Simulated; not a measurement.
**Ge₂H₄ (singlet): one geometry, many settings at distance Ge1–Ge2 = 5.050 Å**

Aim: run Ge₂H₄ (singlet) at one geometry under a spread of methods and options, and see what each costs and gives.

Program: an electronic-structure code, Gaussian basis. Level of theory: the settings change from run to run. These are calculated values, not measurements.

22 further runs of the same task are left out: 2 for a known fault of the program, 3 for a mislabelled method, 13 that didn't finish, 4 set aside as unsound or not needed.

## 1. What is computed

The geometry derives from a PBE0/def2-TZVP stationary point (not a proven minimum). One bond is set to the value named and the two fragments are kept rigid. No spin-orbit coupling is included. The filled d shell of Ge may be among the frozen orbitals whatever the setting's name suggests; the logs give the count.

6 atoms, charge 0, spin multiplicity 1.

Atoms are counted from 1 here; the program's logs count them from 0.

Bond lengths: Ge1–H3 1.539 Å, Ge1–H4 1.539 Å, Ge2–H5 1.539 Å, Ge2–H6 1.539 Å. Angles: H3–Ge1–H4 109.5°, H5–Ge2–H6 109.5°.

## 2. CCSD(T) on RHF/cc-pVDZ

Contents of in.yaml:

```yaml
crystal:
  periodic: [false, false, false]
  atoms:
    - {symbol: Ge, position_ang: [-0.108127, 0.000000, 2.522684]}
    - {symbol: Ge, position_ang: [0.108127, 0.000000, -2.522684]}
    - {symbol: H, position_ang: [0.415992, -1.257455, 3.239457]}
    - {symbol: H, position_ang: [0.415992, 1.257455, 3.239457]}
    - {symbol: H, position_ang: [-0.415992, -1.257455, -3.239457]}
    - {symbol: H, position_ang: [-0.415992, 1.257455, -3.239457]}
basis:
  gaussian: {orbitals: cc-pVDZ}
magnetization: {spin_polarized: false}
correlation: {method: ccsd_t, electrons: valence}
```

Launch:

```console
$ dft run in.yaml --threads 1 --pin off --events-out ev --progress --plain --max-ram 2393MiB
```

The program printed (excerpt; [...] marks lines left out):

```text
Functional definition: HF
  name "HF"
  cite "Fock, Z. Phys. 61, 126 (1930) doi:10.1007/BF01340294"
  parent pbe
[...]
826 factors; integrals over basis functions are off by at most 1.1e-3 eV
[...]
mean field -113005.41649181 eV, -4152.8724582516 hartree, gradient 2.8e-6 eV, S^2 0.000000; 0 other end points of the search recorded, 0 dependent functions left out; unrestricted orbitals would lower it
18 core orbitals not correlated: weight in the atoms' cores, before any rotation towards them, 1.000 or more for the frozen orbitals, at most 0.000 for the correlated occupied ones
reference -113005.41649181 eV, -4152.8724582516 hartree; 16, 16 occupied and 40, 40 virtual orbitals, 826 factors
second order -5.48812892 eV of doubles, -0.00000000 eV of singles
cycle   1  -6.41527321 eV  change   -9.3e-1 eV  update   8.7e-2
[...]
cycle  11  -6.88564399 eV  change   -1.4e-6 eV  update   3.2e-5
perturbative correction -0.16604765 eV, -0.0061021386 hartree
Total energy: -113012.46818345 eV, -4153.1316031396 hartree
```

Wall time 3.5 s (1 thread of Arm Neoverse V1, shared host).

From the report: correlation -7.0517 eV; T1 0.008; largest double amplitude 0.06.

## 3. CCSD(T)/6-31G*

in.yaml: that of step 2 with these lines changed.

```diff
@@ -10,4 +10,5 @@
 basis:
-  gaussian: {orbitals: cc-pVDZ}
+  gaussian: {orbitals: "6-31G*"}
 magnetization: {spin_polarized: false}
-correlation: {method: ccsd_t, electrons: valence}
+hamiltonian: {xc: {name: PBE}}
+correlation: {method: ccsd_t, electrons: outside_noble_gas}
```

Launched as before.

The program printed (excerpt; [...] marks lines left out):

```text
Functional definition: PBE
  name "PBE"
  cite "Perdew, Burke & Ernzerhof, Phys. Rev. Lett. 77, 3865 (1996) doi:10.1103/PhysRevLett.77.3865"
  parent pbe
[...]
748 factors; integrals over basis functions are off by at most 3.6e-4 eV
[...]
mean field -113065.10255628 eV, -4155.0658806642 hartree, gradient 1.6e-6 eV, S^2 0.000000; 0 other end points of the search recorded, 0 dependent functions left out
28 core orbitals not correlated: weight in the atoms' cores, before any rotation towards them, 0.999 or more for the frozen orbitals, at most 0.000 for the correlated occupied ones
reference -112990.04581252 eV, -4152.3075962064 hartree; 6, 6 occupied and 44, 44 virtual orbitals, 748 factors
second order -3.96772984 eV of doubles, -0.41705914 eV of singles
cycle   1  -5.12657516 eV  change   -7.5e-1 eV  update   7.9e-2
[...]
cycle  13  -5.50859738 eV  change   -1.3e-5 eV  update   8.0e-6
perturbative correction -0.10674129 eV, -0.0039226699 hartree
Total energy: -112995.66115118 eV, -4152.5139560960 hartree
```

It took 3.1 s on 1 thread of Arm Neoverse V1, shared host.

From the report: correlation -5.6153 eV; T1 0.029; largest double amplitude 0.06. The orbitals are Kohn-Sham ones, so correlation energy and T1 don't compare with those on Hartree-Fock orbitals.

## 4. MP2 on RHF/cc-pVDZ

in.yaml: that of step 3 with these lines changed.

```diff
@@ -10,5 +10,4 @@
 basis:
-  gaussian: {orbitals: "6-31G*"}
+  gaussian: {orbitals: cc-pVDZ}
 magnetization: {spin_polarized: false}
-hamiltonian: {xc: {name: PBE}}
-correlation: {method: ccsd_t, electrons: outside_noble_gas}
+correlation: {method: mp2, electrons: outside_noble_gas}
```

The command is unchanged.

The program printed:

```text
Functional definition: HF
  name "HF"
  cite "Fock, Z. Phys. 61, 126 (1930) doi:10.1007/BF01340294"
  parent pbe
  exchange = exact_x
  correlation = 0
826 factors; integrals over basis functions are off by at most 1.1e-3 eV
mean field evaluation 1: about -113004.8521 eV, gradient 9.6e0 eV
mean field evaluation 2: about -113004.8562 eV, gradient 9.6e0 eV
mean field evaluation 4: about -113005.4145 eV, gradient 6.0e-1 eV
mean field evaluation 8: about -113005.4165 eV, gradient 2.0e-6 eV
mean field -113005.41649181 eV, -4152.8724582516 hartree, gradient 2.8e-6 eV, S^2 0.000000; 0 other end points of the search recorded, 0 dependent functions left out; unrestricted orbitals would lower it
mean field evaluation 16: about -113005.4599 eV, gradient 1.9e0 eV
28 core orbitals not correlated: weight in the atoms' cores, before any rotation towards them, 0.999 or more for the frozen orbitals, at most 0.000 for the correlated occupied ones
reference -113005.41649181 eV, -4152.8724582516 hartree; 6, 6 occupied and 40, 40 virtual orbitals, 826 factors
second order -4.51703569 eV of doubles, -0.00000000 eV of singles
Total energy: -113009.93352750 eV, -4153.0384562514 hartree
```

Wall time 1.9 s (1 thread of Arm Neoverse V1, shared host).

## 5. HF/cc-pVDZ

in.yaml: that of step 4 with these lines changed.

```diff
@@ -11,3 +11,6 @@
   gaussian: {orbitals: cc-pVDZ}
-magnetization: {spin_polarized: false}
-correlation: {method: mp2, electrons: outside_noble_gas}
+magnetization: {spin_polarized: true, initial_magnetization: 0}
+hamiltonian: {xc: hf}
+accuracy: high
+scf: {lower_state_search: full}
+output: {orbitals: {seedname: orbitals}}
```

Launched as before.

The program printed:

```text
Functional definition: HF
  name "HF"
  cite "Fock, Z. Phys. 61, 126 (1930) doi:10.1007/BF01340294"
  parent pbe
  exchange = exact_x
  correlation = 0
1503 factors; integrals over basis functions are off by at most 1.7e-8 eV
mean field evaluation 1: about -113004.8455 eV, gradient 6.8e0 eV
mean field evaluation 2: about -113004.8546 eV, gradient 6.8e0 eV
mean field evaluation 4: about -113005.4142 eV, gradient 4.2e-1 eV
mean field evaluation 8: about -113005.4166 eV, gradient 1.2e-6 eV
mean field evaluation 16: about -113005.4166 eV, gradient 3.2e-4 eV
mean field evaluation 32: about -113005.6858 eV, gradient 2.0e-2 eV
mean field evaluation 64: about -113005.4166 eV, gradient 4.8e-2 eV
mean field evaluation 96: about -113005.4050 eV, gradient 5.5e-2 eV
mean field -113005.68626363 eV, -4152.8823721833 hartree, gradient 1.4e-8 eV, S^2 0.951230; 6 other end points of the search recorded, 0 dependent functions left out
reference -113005.68626363 eV, -4152.8823721833 hartree; 34, 34 occupied and 40, 40 virtual orbitals, 1503 factors
Total energy: -113005.68626363 eV, -4152.8823721833 hartree
```

Run time: 13 s. Hardware: 1 thread of Arm Neoverse V1, shared host.

From the report: ⟨S²⟩ of the determinant 0.951 (pure singlet: 0.00). The determinant is far from a pure spin state, so its energy mixes those of several spin states (harmless only where they are near-degenerate, as at dissociation).

## 6. MP2 on RHF/STO-3G

in.yaml: that of step 5 with these lines changed.

```diff
@@ -10,7 +10,5 @@
 basis:
-  gaussian: {orbitals: cc-pVDZ}
-magnetization: {spin_polarized: true, initial_magnetization: 0}
-hamiltonian: {xc: hf}
-accuracy: high
-scf: {lower_state_search: full}
-output: {orbitals: {seedname: orbitals}}
+  gaussian: {orbitals: STO-3G}
+magnetization: {spin_polarized: false}
+hamiltonian: {pseudopotentials: {relativity: none}}
+correlation: {method: mp2, electrons: outside_noble_gas}
```

The command is unchanged.

The program printed:

```text
Functional definition: HF
  name "HF"
  cite "Fock, Z. Phys. 61, 126 (1930) doi:10.1007/BF01340294"
  parent pbe
  exchange = exact_x
  correlation = 0
399 factors; integrals over basis functions are off by at most 2.7e-5 eV
mean field evaluation 1: about -111719.7080 eV, gradient 6.1e0 eV
mean field evaluation 2: about -111719.7070 eV, gradient 6.1e0 eV
mean field evaluation 4: about -111719.9904 eV, gradient 2.2e-1 eV
mean field evaluation 8: about -111719.9906 eV, gradient 2.5e-6 eV
mean field -111719.99058127 eV, -4105.6339273322 hartree, gradient 4.0e-6 eV, S^2 0.000000; 0 other end points of the search recorded, 0 dependent functions left out; unrestricted orbitals would lower it
28 core orbitals not correlated, not the lowest: weight in the atoms' cores, before any rotation towards them, 0.750 or more for the frozen orbitals, at most 0.451 for the correlated occupied ones
reference -111719.99058127 eV, -4105.6339273322 hartree; 6, 6 occupied and 6, 6 virtual orbitals, 399 factors
second order -1.65883464 eV of doubles, -0.00000000 eV of singles
Total energy: -111721.64941591 eV, -4105.6948883808 hartree
```

It took 0.36 s on 1 thread of Arm Neoverse V1, shared host.

## 7. HF/6-31G*

in.yaml: that of step 6 with these lines changed.

```diff
@@ -10,5 +10,5 @@
 basis:
-  gaussian: {orbitals: STO-3G}
-magnetization: {spin_polarized: false}
-hamiltonian: {pseudopotentials: {relativity: none}}
-correlation: {method: mp2, electrons: outside_noble_gas}
+  gaussian: {orbitals: "6-31G*"}
+magnetization: {spin_polarized: true, initial_magnetization: 0}
+hamiltonian: {xc: hf}
+output: {orbitals: {seedname: orbitals}}
```

Launched as before.

The program printed:

```text
Functional definition: HF
  name "HF"
  cite "Fock, Z. Phys. 61, 126 (1930) doi:10.1007/BF01340294"
  parent pbe
  exchange = exact_x
  correlation = 0
748 factors; integrals over basis functions are off by at most 3.6e-4 eV
mean field evaluation 1: about -112990.7658 eV, gradient 6.7e0 eV
mean field evaluation 2: about -112990.7786 eV, gradient 6.8e0 eV
mean field evaluation 4: about -112991.3116 eV, gradient 1.2e0 eV
mean field evaluation 8: about -112991.3163 eV, gradient 1.1e-3 eV
mean field evaluation 16: about -112991.3892 eV, gradient 5.6e-1 eV
mean field evaluation 32: about -112991.5588 eV, gradient 2.1e-5 eV
mean field -112991.57215722 eV, -4152.3636883394 hartree, gradient 2.4e-5 eV, S^2 0.931310; 4 other end points of the search recorded, 0 dependent functions left out
reference -112991.57215722 eV, -4152.3636883394 hartree; 34, 34 occupied and 44, 44 virtual orbitals, 748 factors
Total energy: -112991.57215722 eV, -4152.3636883394 hartree
```

Run time: 6 s. Hardware: 1 thread of Arm Neoverse V1, shared host.

From the report: ⟨S²⟩ of the determinant 0.931 (pure singlet: 0.00). The determinant is far from a pure spin state, so its energy mixes those of several spin states (harmless only where they are near-degenerate, as at dissociation).

## 8. HF/def2-SVP

in.yaml: that of step 7 with these lines changed.

```diff
@@ -10,5 +10,5 @@
 basis:
-  gaussian: {orbitals: "6-31G*"}
-magnetization: {spin_polarized: true, initial_magnetization: 0}
+  gaussian: {orbitals: def2-SVP}
+magnetization: {spin_polarized: false}
 hamiltonian: {xc: hf}
-output: {orbitals: {seedname: orbitals}}
+output: {forces: true, orbitals: {seedname: orbitals}}
```

Same command.

The program printed (excerpt; [...] marks lines left out):

```text
Functional definition: HF
  name "HF"
  cite "Fock, Z. Phys. 61, 126 (1930) doi:10.1007/BF01340294"
  parent pbe
[...]
840 factors; integrals over basis functions are off by at most 1.3e-3 eV
[...]
mean field -112992.79890484 eV, -4152.4087704831 hartree, gradient 5.9e-6 eV, S^2 0.000000; 0 other end points of the search recorded, 0 dependent functions left out
[...]
reference -112992.79890484 eV, -4152.4087704831 hartree; 34, 34 occupied and 50, 50 virtual orbitals, 840 factors
Total energy: -112992.79890484 eV, -4152.4087704831 hartree
Atom 0 at    -0.108127     0.000000     2.522684 Å, force    -1.300376     0.000000    -1.612782 eV/Å
Atom 1 at     0.108127     0.000000    -2.522684 Å, force     1.300375    -0.000000     1.612781 eV/Å
Atom 2 at     0.415992    -1.257455     3.239457 Å, force     0.635733    -0.006810     0.798135 eV/Å
Atom 3 at     0.415992     1.257455     3.239457 Å, force     0.635733     0.006810     0.798135 eV/Å
Atom 4 at    -0.415992    -1.257455    -3.239457 Å, force    -0.635733    -0.006809    -0.798135 eV/Å
Atom 5 at    -0.415992     1.257455    -3.239457 Å, force    -0.635733     0.006809    -0.798135 eV/Å
Dipole moment:     0.000000     0.000000    -0.000000 e Å
```

Wall time 1.5 s (1 thread of Arm Neoverse V1, shared host).

## 9. HF/6-31G

in.yaml: that of step 8 with these lines changed.

```diff
@@ -10,3 +10,3 @@
 basis:
-  gaussian: {orbitals: def2-SVP}
+  gaussian: {orbitals: 6-31G}
 magnetization: {spin_polarized: false}
```

The command is unchanged.

The program printed (excerpt; [...] marks lines left out):

```text
Functional definition: HF
  name "HF"
  cite "Fock, Z. Phys. 61, 126 (1930) doi:10.1007/BF01340294"
  parent pbe
[...]
629 factors; integrals over basis functions are off by at most 5.1e-4 eV
[...]
mean field -112988.10603173 eV, -4152.2363105770 hartree, gradient 5.2e-6 eV, S^2 0.000000; 0 other end points of the search recorded, 0 dependent functions left out
[...]
reference -112988.10603173 eV, -4152.2363105770 hartree; 34, 34 occupied and 32, 32 virtual orbitals, 629 factors
Total energy: -112988.10603173 eV, -4152.2363105770 hartree
Atom 0 at    -0.108127     0.000000     2.522684 Å, force    -1.462159     0.000000    -1.791375 eV/Å
Atom 1 at     0.108127     0.000000    -2.522684 Å, force     1.462159    -0.000000     1.791374 eV/Å
Atom 2 at     0.415992    -1.257455     3.239457 Å, force     0.712688    -0.152181     0.883653 eV/Å
Atom 3 at     0.415992     1.257455     3.239457 Å, force     0.712688     0.152181     0.883653 eV/Å
Atom 4 at    -0.415992    -1.257455    -3.239457 Å, force    -0.712688    -0.152181    -0.883653 eV/Å
Atom 5 at    -0.415992     1.257455    -3.239457 Å, force    -0.712688     0.152181    -0.883653 eV/Å
Dipole moment:     0.000000    -0.000000     0.000000 e Å
```

It took 1.4 s on 1 thread of Arm Neoverse V1, shared host.

## 10. CCSD on RHF/6-31G*

in.yaml: that of step 9 with these lines changed.

```diff
@@ -10,5 +10,5 @@
 basis:
-  gaussian: {orbitals: 6-31G}
+  gaussian: {orbitals: "6-31G*"}
 magnetization: {spin_polarized: false}
-hamiltonian: {xc: hf}
-output: {forces: true, orbitals: {seedname: orbitals}}
+correlation: {method: ccsd, electrons: valence}
+accuracy: high
```

Same command.

The program printed (excerpt; [...] marks lines left out):

```text
Functional definition: HF
  name "HF"
  cite "Fock, Z. Phys. 61, 126 (1930) doi:10.1007/BF01340294"
  parent pbe
[...]
1349 factors; integrals over basis functions are off by at most 9.2e-9 eV
[...]
mean field -112991.31654264 eV, -4152.3542946768 hartree, gradient 2.9e-8 eV, S^2 0.000000; 0 other end points of the search recorded, 0 dependent functions left out; unrestricted orbitals would lower it
18 core orbitals not correlated: weight in the atoms' cores, before any rotation towards them, 1.000 or more for the frozen orbitals, at most 0.000 for the correlated occupied ones
reference -112991.31654264 eV, -4152.3542946768 hartree; 16, 16 occupied and 44, 44 virtual orbitals, 1349 factors
second order -13.14370475 eV of doubles, -0.00000000 eV of singles
cycle   1  -12.83238067 eV  change    3.1e-1 eV  update   1.0e-1
[...]
cycle  29  -13.53027265 eV  change   -1.4e-9 eV  update   3.7e-9
Total energy: -113004.84681528 eV, -4152.8515230254 hartree
```

It took 7 s on 1 thread of Arm Neoverse V1, shared host.

From the report: correlation -13.5303 eV; T1 0.011; largest double amplitude 0.06.

## 11. The runs in one table

Where basis and cores are those of an earlier RCCSDT(Q)/cc-pVDZ run (-113011.4933 eV), and the state is the same kind, the miss against it is given.

```csv
level,correlated,functions,energy (eV),from RCCSDT(Q) (meV),time
CCSD(T) on RHF/cc-pVDZ,valence,74,-113012.4682,,3.5 s
CCSD(T)/6-31G* (on PBE orbitals),outside noble gas,78,-112995.6612,,3.1 s
MP2 on RHF/cc-pVDZ,outside noble gas,74,-113009.9335,1559.8,1.9 s
HF/cc-pVDZ,,74,-113005.6863,5807.0,13 s
MP2 on RHF/STO-3G,outside noble gas,40,-111721.6494,,0.36 s
HF/6-31G*,,78,-112991.5722,,6 s
HF/def2-SVP,,84,-112992.7989,,1.5 s
HF/6-31G,,66,-112988.1060,,1.4 s
CCSD on RHF/6-31G*,valence,78,-113004.8468,,7 s
```

## 12. Results

| quantity | value |
| --- | --- |
| runs | 9 |
| quickest | MP2 on RHF/STO-3G, 0.36 s |
| slowest | HF/cc-pVDZ, 13 s |

In words: Total energies in different bases, with other cores or another treatment of relativity can't be set against each other. HF/cc-pVDZ took 36 times as long as MP2 on RHF/STO-3G; the jobs differ in more than the method. Hartree-Fock, CASSCF and CASCI lack dynamic correlation by design.
